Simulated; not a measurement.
**RbB2Ru: from a guess to a relaxed structure**

The task: take a trial cell of RbB2Ru to zero force and stress.

Program: an electronic-structure code. Level of theory: DFT PBE, scalar-relativistic, plane waves, PAW. These are calculated values, not measurements.

**1. The system as given**

It takes space group P4/mmm (No. 123, tetragonal). Conventional cell: a = 3.104 Å, b = 3.104 Å, c = 7.602 Å, α = 90.00°, β = 90.00°, γ = 90.00°. Rb (site symmetry 4/mmm) has 8 B at 3.01 Å and 4 Rb at 3.10 Å as nearest neighbours. Around B (site symmetry 4mm) lie 4 Ru at 2.80 Å and 4 Rb at 3.01 Å. Ru (site symmetry 4/mmm) is surrounded by 8 B at 2.80 Å and 4 Ru at 3.10 Å.

As a file:

```xyz
4
Lattice="3.1039 0.0000 0.0000 0.0000 3.1039 0.0000 0.0000 0.0000 7.6019" Properties=species:S:1:pos:R:3 pbc="T T T"
Rb    0.0000    0.0000    3.8010
B     1.5519    1.5519    1.7375
B     1.5519    1.5519    5.8645
Ru    0.0000    0.0000    0.0000
```

A structure generator made this guess: species swapped into a database cell of TiAlPd2 (P4/mmm, No. 123), with Rb on the Ti sites, Ru on the Al sites and B on the Pd sites. The dimensions are guesses.

**2. Probe: one point on a coarse mesh**

input.yaml

```yaml
crystal:
  lattice:
    - [3.1038799, 0.0, 0.0]
    - [0.0, 3.1038799, 0.0]
    - [0.0, 0.0, 7.60193808]
  atoms:
    - { symbol: Rb, position: [0.0, 0.0, 0.5] }
    - { symbol: B, position: [0.5, 0.5, 0.22855499] }
    - { symbol: B, position: [0.5, 0.5, 0.77144501] }
    - { symbol: Ru, position: [0.0, 0.0, 0.0] }
basis:
  ecutwfc: 420
kpoints:
  mp_grid: { grid: [6, 6, 2] }
hamiltonian:
  xc: pbe
scf:
  occupations: { method: gaussian, width: 0.1 }
  lower_state_search: "off"
output:
  forces: true
  stress: true
  eigenvalues: true
```

Started as:

```console
> dft run input.yaml --threads 1 --pin off --max-ram 2560MiB --backend cpu --events-out ev --progress --plain --runs-dir out
```

What it wrote, cut to the lines that bear on the results:

```text
Warning: RAYON_NUM_THREADS=1 ignored (pool sized by the plan → 1); use --threads N
[...]
Pseudopotentials: kind: paw
Pseudopotential: Rb, paw, valence charge 9, recommended cutoff 420 eV (normal), Rb.paw
Pseudopotential: B, paw, valence charge 3, recommended cutoff 420 eV (normal), B.paw
Pseudopotential: Ru, paw, valence charge 16, recommended cutoff 420 eV (normal), Ru.paw
Functional definition: PBE
[...]
Crystal: 4 atoms, lattice volume = 73.238 Å³
Basis set: ecut = 420 eV, 1465 PW (Γ), exchange–correlation on 48×48×108 points (8 copies of the dense FFT grid, shifted against one another)
Bands: 20, of which v1, the nominal top of the filled ones, is band 16 counted from 1 (15 counted from 0)
Symmetry: 16 space group operations
[...]
Entropy (-TS):   -0.020174 eV (-5.044 meV/atom)
Fermi energy:    8.383177 eV
[...]
--- Forces (eV/Å), atoms counted from 1 ---
  atom   1  Rb     0.00000000    -0.00000000     0.00000000
  atom   2  B      0.00000000     0.00000000    -3.52393190
  atom   3  B      0.00000000     0.00000000     3.52393190
  atom   4  Ru    -0.00000000     0.00000000     0.00000000
[...]
--- Stress (GPa, compression-positive) ---
      -14.890985       0.000000       0.000000
        0.000000     -14.890985       0.000000
        0.000000       0.000000     -15.559588
  P = ⅓ Tr σ = -15.1139 GPa (-151.139 kbar)
--- Band table (eV; the first three rows and the last of 20) ---
  k-point 0: bands = ["-63.6573", "-33.5923", "-33.5923", "-33.5217", "-18.6164", "-3.1605", "-1.4271", "-1.4271", "0.7498", "3.0440", "5.3067", "6.2357", "7.9690", "7.9690", "7.9794", "8.8575", "10.0489", "11.9311", "11.9311", "12.6747"]
[...]
```

Wall time 1.5 s (1 thread of Arm Neoverse V2, shared host); peak memory 0.33 GiB.

From the probe: pressure -15.1 GPa, largest force 3.52 eV/Å, gap on this mesh none (metal). A guess like this is first relaxed loosely on the coarse mesh.

**3. Rough relaxation on the coarse mesh**

Changes to input.yaml since step 2:

```diff
@@ -23 +23,6 @@
   eigenvalues: true
+relax:
+  adjacent_minimum: "off"
+  f_tol: 0.04
+  max_steps: 70
+  cell: { stress_tol: 0.4 }
```

Started as:

```console
> dft run input.yaml --threads 1 --pin off --max-ram 2560MiB --backend cpu --events-out ev --progress --plain --runs-dir out
```

What it wrote:

```text
Warning: RAYON_NUM_THREADS=1 ignored (pool sized by the plan → 1); use --threads N
Engine: dft, aarch64-unknown-linux-gnu
[... 5 set-up lines as earlier in the session ...]
  parameter kappa = 0.804
  parameter beta = 0.06672455060314922
  exchange = pbe_x(kappa = kappa, mu = beta*pi^2/3)
  correlation = pbe_c(beta = beta)
Crystal: 4 atoms, lattice volume = 73.238 Å³
Basis set: ecut = 420 eV, 1465 PW (Γ), exchange–correlation on 48×48×108 points (8 copies of the dense FFT grid, shifted against one another)
Bands: 20, of which v1, the nominal top of the filled ones, is band 16 counted from 1 (15 counted from 0)
[... 1 set-up line as earlier in the session ...]
Space group: P4/mmm (ITA 123), of the structure as read, at distance tolerance 4.2e-5 Å
k-points: 20 of 72
Non-local potential: Rb, projectors of the file, l = 0: 3, l = 1: 2, l = 2: 2
Non-local potential: B, projectors of the file, l = 0: 2, l = 1: 2, l = 2: 1
Non-local potential: Ru, projectors of the file, l = 0: 3, l = 1: 2, l = 2: 2, l = 3: 1
PAW form: soft (Blöchl's): semilocal exchange-correlation on the pseudo side does not see the compensation charge
PAW one-centre angular grid: Rb, 110 points (default); XC on 64 Gauss nodes
PAW one-centre angular grid: B, 110 points (default); XC on 64 Gauss nodes
PAW one-centre angular grid: Ru, 590 points (default); XC on 64 Gauss nodes
Initial density: superposition of atomic densities (neutral atoms: chi_scale 0, normalization atom), corrected by the library's trained network
Initial wavefunctions: pseudopotential atomic-orbital guess
Functional: x = pbe(κ = 0.804, μ = 0.2195149727645171), c = pbe(β = 0.06672455060314922)
SCF iter   1: F=—  HF=-9450.242713 eV  |F-HF|=—  |Δ(HF+E_count)|=         —  Δρ=1.01e-2  dr2=2.29e-1  ethr=1.77e-3  ⟨swp⟩=5.8  Hψ=1912  notcnv=0
preconditioner: auto → Kerker (q_TF=auto, 2.364 Å⁻¹)  [metal: Δε(μ)=0.063 eV  Ē_g=6.772 eV  σ=0.100 eV  W_gap=0.34  n_scr=16 (ndim 8)  ℏωp=19.9 eV  f_vac=0.000  D(μ)=4.94/eV (n_scr^D=56)]
SCF iter   2: F=—  HF=-9450.236565 eV  |F-HF|=—  |Δ(HF+E_count)|=   6.15e-3  Δρ=3.79e-3  dr2=3.82e-2  ethr=7.38e-4  ⟨swp⟩=1.0  Hψ=560  notcnv=0
SCF iter   3: F=—  HF=-9450.235444 eV  |F-HF|=—  |Δ(HF+E_count)|=   1.12e-3  Δρ=9.30e-4  dr2=2.58e-3  ethr=1.23e-4  ⟨swp⟩=1.0  Hψ=398  notcnv=0
SCF iter   4: F=—  HF=-9450.235247 eV  |F-HF|=—  |Δ(HF+E_count)|=   1.97e-4  Δρ=2.58e-4  dr2=9.40e-5  ethr=8.33e-6  ⟨swp⟩=1.5  Hψ=416  notcnv=0
SCF iter   5: F=—  HF=-9450.235211 eV  |F-HF|=—  |Δ(HF+E_count)|=   3.61e-5  Δρ=1.07e-4  dr2=1.59e-5  ethr=3.03e-7  ⟨swp⟩=2.0  Hψ=599  notcnv=0
SCF iter   6: F=—  HF=-9450.235209 eV  |F-HF|=—  |Δ(HF+E_count)|=   1.73e-6  Δρ=3.19e-5  dr2=2.24e-6  ethr=5.11e-8  ⟨swp⟩=2.1  Hψ=532  notcnv=0
SCF iter   7: F=-9450.235209 eV  HF=-9450.235209 eV  |F-HF|=8.51e-9  |Δ(HF+E_count)|=   7.74e-8  Δρ=9.04e-6  dr2=6.41e-8  ethr=3.23e-10  ⟨swp⟩=4.8  Hψ=1892  notcnv=0
SCF 1 converged in 7 iterations: F = -9450.235209 eV  dr2 = 6.41e-8
relax step   1: F+E_penalty+E_count = -9450.23520941 eV  Δ(F+E_penalty+E_count) = +0.000e0 eV  max|allowed force component| = 3.524e0 eV/Å  Δτ_max = 0.0000 Å  P = -15.114 GPa  Ω = 73.238 Å³  (7 SCF iters, dr2 threshold 1.00e-7 eV, accepted)
Crystal: 4 atoms, lattice volume = 68.779 Å³
Basis set: ecut = 420 eV, 1329 PW (Γ), exchange–correlation on 48×48×108 points (8 copies of the dense FFT grid, shifted against one another)
Initial density: handed on by an earlier stage of this run
Initial wavefunctions: those handed on with the density
SCF iter   1: F=—  HF=-9452.150757 eV  |F-HF|=—  |Δ(HF+E_count)|=         —  Δρ=3.00e-2  dr2=1.30e0  ethr=3.10e-3  ⟨swp⟩=5.6  Hψ=1718  notcnv=0
preconditioner: auto → Kerker (q_TF=auto, 2.389 Å⁻¹)  [metal: Δε(μ)=0.014 eV  Ē_g=7.342 eV  σ=0.100 eV  W_gap=0.08  n_scr=16 (ndim 8)  ℏωp=20.5 eV  f_vac=0.000  D(μ)=4.06/eV (n_scr^D=38)]
SCF iter   2: F=—  HF=-9452.077393 eV  |F-HF|=—  |Δ(HF+E_count)|=   7.34e-2  Δρ=1.44e-2  dr2=2.38e-1  ethr=3.10e-3  ⟨swp⟩=1.0  Hψ=560  notcnv=0
SCF iter   3: F=—  HF=-9452.055344 eV  |F-HF|=—  |Δ(HF+E_count)|=   2.20e-2  Δρ=2.68e-3  dr2=5.56e-3  ethr=7.69e-4  ⟨swp⟩=1.9  Hψ=465  notcnv=0
SCF iter   4: F=—  HF=-9452.054317 eV  |F-HF|=—  |Δ(HF+E_count)|=   1.03e-3  Δρ=8.76e-4  dr2=8.30e-4  ethr=1.79e-5  ⟨swp⟩=2.2  Hψ=585  notcnv=0
SCF iter   5: F=—  HF=-9452.054188 eV  |F-HF|=—  |Δ(HF+E_count)|=   1.29e-4  Δρ=2.92e-4  dr2=2.74e-4  ethr=2.68e-6  ⟨swp⟩=1.6  Hψ=432  notcnv=0
SCF iter   6: F=—  HF=-9452.054117 eV  |F-HF|=—  |Δ(HF+E_count)|=   7.10e-5  Δρ=1.20e-4  dr2=3.75e-5  ethr=8.85e-7  ⟨swp⟩=1.8  Hψ=434  notcnv=0
SCF iter   7: F=—  HF=-9452.054114 eV  |F-HF|=—  |Δ(HF+E_count)|=   3.29e-6  Δρ=3.98e-5  dr2=9.39e-7  ethr=1.21e-7  ⟨swp⟩=1.9  Hψ=456  notcnv=0
SCF iter   8: F=-9452.054114 eV  HF=-9452.054114 eV  |F-HF|=1.04e-8  |Δ(HF+E_count)|=   2.04e-7  Δρ=9.45e-6  dr2=5.35e-8  ethr=1.29e-9  ⟨swp⟩=6.7  Hψ=1846  notcnv=0
SCF 2 converged in 8 iterations: F = -9452.054114 eV  dr2 = 5.35e-8
relax step   2: F+E_penalty+E_count = -9452.05411378 eV  Δ(F+E_penalty+E_count) = -1.819e0 eV  max|allowed force component| = 3.588e0 eV/Å  Δτ_max = 0.1962 Å  P = -16.059 GPa  Ω = 68.779 Å³  energy of the carried Pulay correction = +1.401e-3 eV  (8 SCF iters, dr2 threshold 4.00e-7 eV, accepted)
Crystal: 4 atoms, lattice volume = 64.636 Å³
Basis set: ecut = 420 eV, 1213 PW (Γ), exchange–correlation on 48×48×108 points (8 copies of the dense FFT grid, shifted against one another)
iter 1 solved again at ethr=2.77e-3 eV; its pass at ethr=3.10e-3 eV (dr2=8.59e-1 eV) is discarded
SCF iter   1: F=—  HF=-9453.845860 eV  |F-HF|=—  |Δ(HF+E_count)|=         —  Δρ=2.73e-2  dr2=8.63e-1  ethr=2.77e-3  ⟨swp⟩=1.0  Hψ=2303  notcnv=0
preconditioner: auto → none  [insulator: Δε(μ)=0.130 eV  Ē_g=8.050 eV  σ=0.100 eV  W_gap=0.64  n_scr=16 (ndim 8)  ℏωp=21.2 eV  f_vac=0.000  D(μ)=2.48/eV (n_scr^D=18)  ε∞_Penn≈7.9]
SCF iter   2: F=—  HF=-9453.757510 eV  |F-HF|=—  |Δ(HF+E_count)|=   8.84e-2  Δρ=9.26e-3  dr2=1.48e-1  ethr=2.77e-3  ⟨swp⟩=2.0  Hψ=520  notcnv=0
SCF iter   3: F=—  HF=-9453.745770 eV  |F-HF|=—  |Δ(HF+E_count)|=   1.17e-2  Δρ=3.69e-3  dr2=1.98e-2  ethr=4.77e-4  ⟨swp⟩=1.9  Hψ=570  notcnv=0
SCF iter   4: F=—  HF=-9453.741155 eV  |F-HF|=—  |Δ(HF+E_count)|=   4.61e-3  Δρ=1.28e-3  dr2=5.68e-4  ethr=6.37e-5  ⟨swp⟩=2.0  Hψ=551  notcnv=0
SCF iter   5: F=—  HF=-9453.741147 eV  |F-HF|=—  |Δ(HF+E_count)|=   8.16e-6  Δρ=2.09e-4  dr2=1.72e-5  ethr=1.83e-6  ⟨swp⟩=2.0  Hψ=694  notcnv=0
SCF iter   6: F=—  HF=-9453.741111 eV  |F-HF|=—  |Δ(HF+E_count)|=   3.66e-5  Δρ=8.14e-5  dr2=4.17e-6  ethr=5.54e-8  ⟨swp⟩=2.5  Hψ=691  notcnv=0
SCF iter   7: F=-9453.741111 eV  HF=-9453.741111 eV  |F-HF|=7.48e-8  |Δ(HF+E_count)|=   2.36e-7  Δρ=2.01e-5  dr2=2.24e-7  ethr=1.29e-9  ⟨swp⟩=4.2  Hψ=1662  notcnv=0
SCF 3 converged in 7 iterations: F = -9453.741111 eV  dr2 = 2.24e-7
relax step   3: F+E_penalty+E_count = -9453.74111084 eV  Δ(F+E_penalty+E_count) = -1.687e0 eV  max|allowed force component| = 3.080e0 eV/Å  Δτ_max = 0.1950 Å  P = -14.171 GPa  Ω = 64.636 Å³  energy of the carried Pulay correction = +2.785e-3 eV  (7 SCF iters, dr2 threshold 4.00e-7 eV, accepted)
[... 11 lines left out ...]
relax step   4: F+E_penalty+E_count = -9454.94155524 eV  Δ(F+E_penalty+E_count) = -1.200e0 eV  max|allowed force component| = 1.526e0 eV/Å  Δτ_max = 0.1947 Å  P = -5.891 GPa  Ω = 60.186 Å³  energy of the carried Pulay correction = +4.367e-3 eV  (7 SCF iters, dr2 threshold 4.00e-7 eV, accepted)
[... 11 lines left out ...]
relax step   5: F+E_penalty+E_count = -9455.04180519 eV  Δ(F+E_penalty+E_count) = -1.002e-1 eV  max|allowed force component| = 1.114e0 eV/Å  Δτ_max = 0.1950 Å  P = +3.939 GPa  Ω = 59.197 Å³  energy of the carried Pulay correction = +4.733e-3 eV  (7 SCF iters, dr2 threshold 4.00e-7 eV, accepted)
[... 12 lines left out ...]
relax step   6: F+E_penalty+E_count = -9455.09856965 eV  Δ(F+E_penalty+E_count) = -5.676e-2 eV  max|allowed force component| = 9.303e-2 eV/Å  Δτ_max = 0.0992 Å  P = +0.584 GPa  Ω = 58.175 Å³  energy of the carried Pulay correction = +5.117e-3 eV  (7 SCF iters, dr2 threshold 4.00e-7 eV, accepted)
[... 12 lines left out ...]
relax step   7: F+E_penalty+E_count = -9455.11767029 eV  Δ(F+E_penalty+E_count) = -1.910e-2 eV  max|allowed force component| = 1.863e-1 eV/Å  Δτ_max = 0.0062 Å  P = -1.893 GPa  Ω = 59.878 Å³  energy of the carried Pulay correction = +4.480e-3 eV  (7 SCF iters, dr2 threshold 4.00e-7 eV, accepted)
[... 10 lines left out ...]
relax step   8: F+E_penalty+E_count = -9455.12603874 eV  Δ(F+E_penalty+E_count) = -8.368e-3 eV  max|allowed force component| = 3.491e-2 eV/Å  Δτ_max = 0.0063 Å  P = -0.194 GPa  Ω = 59.045 Å³  energy of the carried Pulay correction = +4.790e-3 eV  (6 SCF iters, dr2 threshold 4.00e-7 eV, accepted)
Basis set: ecut = 420 eV, 1139 PW (Γ), exchange–correlation on 40×40×96 points (8 copies of the dense FFT grid, shifted against one another)
Initial wavefunctions: pseudopotential atomic-orbital guess (no wavefunctions were taken with the density)
iter 1 solved again at ethr=6.21e-7 eV; its pass at ethr=3.10e-3 eV (dr2=1.92e-4 eV) is discarded
SCF iter   1: F=—  HF=-9455.122029 eV  |F-HF|=—  |Δ(HF+E_count)|=         —  Δρ=4.03e-4  dr2=1.45e-5  ethr=6.21e-7  ⟨swp⟩=3.1  Hψ=3088  notcnv=0
preconditioner: auto → Kerker (q_TF=auto, 2.450 Å⁻¹)  [metal: Δε(μ)=0.099 eV  Ē_g=9.082 eV  σ=0.100 eV  W_gap=0.44  n_scr=16 (ndim 8)  ℏωp=22.1 eV  f_vac=0.000  D(μ)=2.33/eV (n_scr^D=16)]
SCF iter   2: F=—  HF=-9455.121918 eV  |F-HF|=—  |Δ(HF+E_count)|=   1.10e-4  Δρ=2.06e-4  dr2=3.34e-6  ethr=4.67e-8  ⟨swp⟩=2.6  Hψ=730  notcnv=0
SCF iter   3: F=—  HF=-9455.121916 eV  |F-HF|=—  |Δ(HF+E_count)|=   2.49e-6  Δρ=2.16e-5  dr2=7.29e-8  ethr=1.08e-8  ⟨swp⟩=2.0  Hψ=710  notcnv=0
SCF iter   4: F=—  HF=-9455.121916 eV  |F-HF|=—  |Δ(HF+E_count)|=   7.45e-8  Δρ=2.87e-6  dr2=7.29e-9  ethr=2.35e-10  ⟨swp⟩=2.6  Hψ=653  notcnv=0
iter 5 did not close the SCF: its close was put off for the readings that it lacked (scf_convergence_deferred on its scf_iter line)
SCF iter   5: F=-9455.121916 eV  HF=-9455.121916 eV  |F-HF|=7.04e-10  |Δ(HF+E_count)|=  5.15e-10  Δρ=9.90e-7  dr2=1.45e-9  ethr=2.35e-11  ⟨swp⟩=1.6  Hψ=492  notcnv=0
SCF iter   6: F=-9455.121916 eV  HF=-9455.121916 eV  |F-HF|=1.18e-10  |Δ(HF+E_count)|=  1.75e-10  Δρ=2.52e-7  dr2=1.40e-10  ethr=4.66e-12  ⟨swp⟩=2.8  Hψ=1459  notcnv=0
SCF 9 converged in 6 iterations: F = -9455.121916 eV  dr2 = 1.40e-10
relax step   9: F+E_penalty+E_count = -9455.12191588 eV  Δ(F+E_penalty+E_count) = +4.123e-3 eV  max|allowed force component| = 3.604e-2 eV/Å  Δτ_max = 0.0000 Å  P = -0.212 GPa  Ω = 59.045 Å³  stress off target by 3.10e-1 GPa  SCF on the basis re-selected at this cell (its energy is not comparable with the rows above)  (6 SCF iters)
basis re-selected at this cell: Δ(F+E_penalty+E_count) = +4.123e-3 eV, ΔP = -0.018 GPa vs the last step (what re-selecting the basis moved, of the pressure what is left beyond the Pulay correction that the steps carried, after the strain that the cell walked since its last selection, with what the two solves' SCF thresholds leave and, on support functions, any second-order correction that the steps lacked; it is no measure of the basis error at this ecutwfc). The dense FFT grid was sized anew with the basis: this SCF ran on 20×20×48 points, the steps before it on 24×24×54, so part of this shift can come from that change (see relax.cell in the input reference). This SCF's stress stands 3.10e-1 GPa from its target on what of the cell is left free (relax.cell.stress_tol is 4.00e-1 GPa) and its largest allowed force component is 3.60e-2 eV/Å (relax.f_tol is 4.00e-2 eV/Å): within both
SCF converged after 6 iterations
Free energy (F): -9455.121916 eV
Harris-Foulkes:  -9455.121916 eV  (|F-HF|=1.18e-10)
Internal energy: -9455.110238 eV  (E = F + TS)
E sigma→0 (E₀):  -9455.116077 eV
Entropy (-TS):   -0.011678 eV (-2.920 meV/atom)
Fermi energy:    12.184901 eV
--- Per-component energies (eV) ---
  E_band       = -223.924123
  E_kinetic    = 798.191957
  E_local      = -3060.890190  (includes V_loc(G=0)·N_el)
  E_nonlocal   = 541.422974
  E_hartree    = 1106.093280
  E_xc         = -384.296009
  E_vxc        = -451.173464  (∫ρ·V_xc dr)
  E_paw        = -6235.687728  (= ΣΔE_a)
  E_vpaw       = -263.662309  (= ΣTr[D̂ρ^β])
  E_aug_tail   = -0.000186  (compensation charges beyond the density's cutoff)
  E_ewald      = -2219.944336
  E_smearing   = -0.011678  (= −TS)
  E_closure    = -0.000000  (closes the sum)
  Σ components = -9455.121916   (vs F -9455.121916, Δ=0.00e0)
--- Forces (eV/Å), atoms counted from 1 ---
  atom   1  Rb    -0.00000000    -0.00000000     0.00000000
  atom   2  B      0.00000000     0.00000000     0.03603917
  atom   3  B      0.00000000     0.00000000    -0.03603917
  atom   4  Ru    -0.00000000    -0.00000000     0.00000000
  max |Σ_I F_I| component: 6.94e-18 eV/Å
--- Stress (GPa, compression-positive) ---
       -0.309573       0.000000       0.000000
        0.000000      -0.309573       0.000000
        0.000000       0.000000      -0.016525
  P = ⅓ Tr σ = -0.2119 GPa (-2.119 kbar)
--- Band table (eV; the first three rows and the last of 20) ---
  k-point 0: bands = ["-61.2151", "-31.3348", "-31.3348", "-30.7828", "-16.3699", "-0.4944", "0.1848", "1.5736", "1.5736", "6.6947", "7.1426", "7.1706", "9.8513", "9.8513", "10.6938", "12.6950", "13.6761", "13.6761", "15.5636", "15.5735"]
  k-point 1: bands = ["-61.2151", "-31.3348", "-31.3348", "-30.7828", "-16.3695", "-0.7652", "0.5811", "1.5732", "1.5732", "5.8031", "7.1430", "8.0576", "9.8649", "9.8649", "10.6938", "13.6275", "13.6275", "13.8028", "13.8304", "15.5444"]
  k-point 2: bands = ["-61.2093", "-31.4063", "-31.3275", "-30.7756", "-16.2226", "-0.3071", "0.3737", "0.7663", "1.6767", "6.4090", "7.1788", "7.6004", "9.4285", "9.9767", "10.0731", "12.6975", "12.9295", "15.4139", "15.7021", "15.9012"]
  k-point 19: bands = ["-61.1692", "-31.5771", "-31.5771", "-30.7238", "-15.1319", "-1.3950", "-1.3950", "0.9559", "1.7491", "7.1343", "7.1343", "9.0141", "9.0141", "9.8552", "10.9951", "12.2989", "12.4924", "13.6885", "16.4349", "16.7596"]
--- Relaxed structure (8 steps of the walk, 8 accepted, 1 SCFs on fresh bases) ---
  F+E_penalty+E_count = -9455.12191588 eV   max|allowed force component| = 3.604e-2 eV/Å   (the final SCF, on the basis selected at the relaxed cell)
  cell:  # Å, volume = 59.0455 Å³
    - [2.912365585838358, -5.715146102267861e-34, 0.0]
    - [-5.715146102267861e-34, 2.912365585838358, 0.0]
    - [0.0, 0.0, 6.961373253111856]
  atoms:
    - { symbol: Rb, position: [-1.0472302677992758e-34, -1.0789668135976192e-35, 0.49999999999999994] }
    - { symbol: B, position: [0.49999999999999994, 0.49999999999999994, 0.13724315296709685] }
    - { symbol: B, position: [0.49999999999999994, 0.49999999999999994, 0.8627568470329027] }
    - { symbol: Ru, position: [-1.8617763621080714e-35, 8.418895144357695e-36, 2.8524362105446254e-20] }
```

Run time: 15 s. Hardware: 1 thread of Arm Neoverse V2, shared host; peak memory 0.34 GiB.

Step by step:

```csv
step,energy from step 1 (eV/cell),largest force component (eV/Å),pressure (GPa),volume (Å³)
1,0.0000,3.5239,-15.11,73.24
2,-1.8189,3.5879,-16.06,68.78
3,-3.5059,3.0804,-14.17,64.64
4,-4.7063,1.5256,-5.89,60.19
5,-4.8066,1.1141,3.94,59.20
6,-4.8634,0.0930,0.58,58.18
7,-4.8825,0.1863,-1.89,59.88
8,-4.8908,0.0349,-0.19,59.05
9,-4.8867,0.0360,-0.21,59.05
```

Step 1 is the start. Step 9 repeats the geometry before it on a plane-wave basis chosen anew for that cell, so its energy need not be comparable with the rows above.

|  | before | after | change |
| --- | --- | --- | --- |
| a (Å) | 3.104 | 2.912 | -6.2 % |
| b (Å) | 3.104 | 2.912 | -6.2 % |
| c (Å) | 7.602 | 6.961 | -8.4 % |
| volume (Å³/atom) | 18.31 | 14.76 | -19.4 % |
| shortest distance (Å) | 2.799 | 1.911 | -31.7 % |
| space group (0.01 Å) | P4/mmm | P4/mmm | same |

Forces and stress were held to the start's 16 operations: a distortion of lower symmetry was not tested.

**4. Another rough relaxation**

The end of the coarse run is made exact in the group found at a tolerance of 0.06 Å and reduced to its primitive cell.

input.yaml

```yaml
crystal:
  lattice:
    - [2.9123655858, 0.0, 0.0]
    - [0.0, 2.9123655858, 0.0]
    - [0.0, 0.0, 6.9613732531]
  atoms:
    - { symbol: Rb, position: [0.0, 0.0, 0.5] }
    - { symbol: B, position: [0.5, 0.5, 0.137243153] }
    - { symbol: B, position: [0.5, 0.5, 0.862756847] }
    - { symbol: Ru, position: [0.0, 0.0, 0.0] }
basis:
  ecutwfc: 420
kpoints:
  mp_grid: { grid: [6, 6, 4] }
hamiltonian:
  xc: pbe
scf:
  occupations: { method: gaussian, width: 0.1 }
  lower_state_search: "off"
output:
  forces: true
  stress: true
  eigenvalues: true
relax:
  adjacent_minimum: "off"
  f_tol: 0.04
  max_steps: 70
  cell: { stress_tol: 0.4 }
```

Started as:

```console
> dft run input.yaml --threads 1 --pin off --max-ram 2560MiB --backend cpu --events-out ev --progress --plain --runs-dir out
```

What it wrote, cut to the lines that bear on the results:

```text
Warning: RAYON_NUM_THREADS=1 ignored (pool sized by the plan → 1); use --threads N
[...]
[... 5 set-up lines as earlier in the session ...]
[...]
Crystal: 4 atoms, lattice volume = 59.045 Å³
[...]
  cell:  # Å, volume = 58.8420 Å³
    - [2.911894732306945, 4.501329769665695e-36, 0.0]
    - [4.501329769665695e-36, 2.911894732306945, 0.0]
    - [0.0, 0.0, 6.939626244527575]
  atoms:
    - { symbol: Rb, position: [8.879680437161387e-37, 1.1301411465478129e-37, 0.5] }
    - { symbol: B, position: [0.49999999999999994, 0.49999999999999994, 0.13763587789987272] }
    - { symbol: B, position: [0.49999999999999994, 0.49999999999999994, 0.8623641221001273] }
    - { symbol: Ru, position: [-4.0362183805279034e-37, -1.6144873522111613e-38, 0.0] }
```

Wall time 7.3 s (1 thread of Arm Neoverse V2, shared host); peak memory 0.34 GiB.

The steps of the relaxation:

```csv
step,energy from step 1 (eV/cell),largest force component (eV/Å),pressure (GPa),volume (Å³)
1,0.0000,0.0050,-0.25,59.05
2,0.0003,0.0384,0.27,58.54
3,-0.0004,0.0060,-0.02,58.84
4,-0.0003,0.0059,-0.02,58.84
```

Step 1 is the start. Step 4 repeats the geometry before it on a plane-wave basis chosen anew for that cell, so its energy need not be comparable with the rows above. Step 2 was tried and not accepted.

|  | before | after | change |
| --- | --- | --- | --- |
| a (Å) | 2.912 | 2.912 | 0.0 % |
| b (Å) | 2.912 | 2.912 | 0.0 % |
| c (Å) | 6.961 | 6.940 | -0.3 % |
| volume (Å³/atom) | 14.76 | 14.71 | -0.3 % |
| shortest distance (Å) | 1.911 | 1.910 | 0.0 % |
| space group (0.01 Å) | P4/mmm | P4/mmm | same |

The run keeps the 16 symmetry operations of the start, so it could not have lowered the symmetry.

(Continued in part 2 of 3.)
